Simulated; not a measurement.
The input (input.yaml):

```yaml
crystal:
  lattice:
    - [5.68964, 0.0, 0.0]
    - [0.0, 5.58812, 0.0]
    - [0.0, 0.0, 15.106144]
  atoms:
    - { symbol: W, position: [0.0, 0.0, 0.06619823] }
    - { symbol: C, position: [0.5, 0.25, 0.17492602] }
    - { symbol: W, position: [0.25, 0.0, 0.22928991] }
    - { symbol: C, position: [0.25, 0.25, 0.3380177] }
    - { symbol: W, position: [0.0, 0.5, 0.06619823] }
    - { symbol: C, position: [0.5, 0.75, 0.17492602] }
    - { symbol: W, position: [0.25, 0.5, 0.22928991] }
    - { symbol: C, position: [0.25, 0.75, 0.3380177] }
    - { symbol: W, position: [0.5, 0.0, 0.06619823] }
    - { symbol: C, position: [1.0, 0.25, 0.17492602] }
    - { symbol: W, position: [0.75, 0.0, 0.22928991] }
    - { symbol: C, position: [0.75, 0.25, 0.3380177] }
    - { symbol: W, position: [0.5, 0.5, 0.06619823] }
    - { symbol: C, position: [1.0, 0.75, 0.17492602] }
    - { symbol: W, position: [0.75, 0.5, 0.22928991] }
    - { symbol: C, position: [0.75, 0.75, 0.3380177] }
    - { symbol: O, position: [0.25, 0.75, 0.43466711] }
    - { symbol: H, position: [0.58333333, 0.41666667, 0.33934166] }
basis:
  ecutwfc: 420.0
kpoints:
  mp_grid: { grid: [3, 3, 1] }
hamiltonian:
  xc: pbe
  dispersion: d3bj
  pseudopotentials: { kind: paw, paw: { folder: soft_1 } }
scf:
  occupations: { method: gaussian, width: 0.05 }
  lower_state_search: "off"
relax:
  f_tol: 0.03
  max_steps: 60
  adjacent_minimum: "off"
  constraints: [{ sites: [0, 4, 8, 12] }]
output:
  write_density: true
  write_potential: true
  elf: true
  volumetric_format: npy
```

Run as:

```bash
$ dft run input.yaml --threads 4 --pin off --max-ram 10240MiB --backend cpu --events-out ev --progress --plain --runs-dir out
```

Hardware: 4 threads of AMD EPYC 9R45 96-Core Processor (Zen 5), with other jobs on the host.

Task: Roughly how long does this run take, and how much memory?

Result: 64 s, with a peak of 1.4 GiB, for 35 ionic steps.
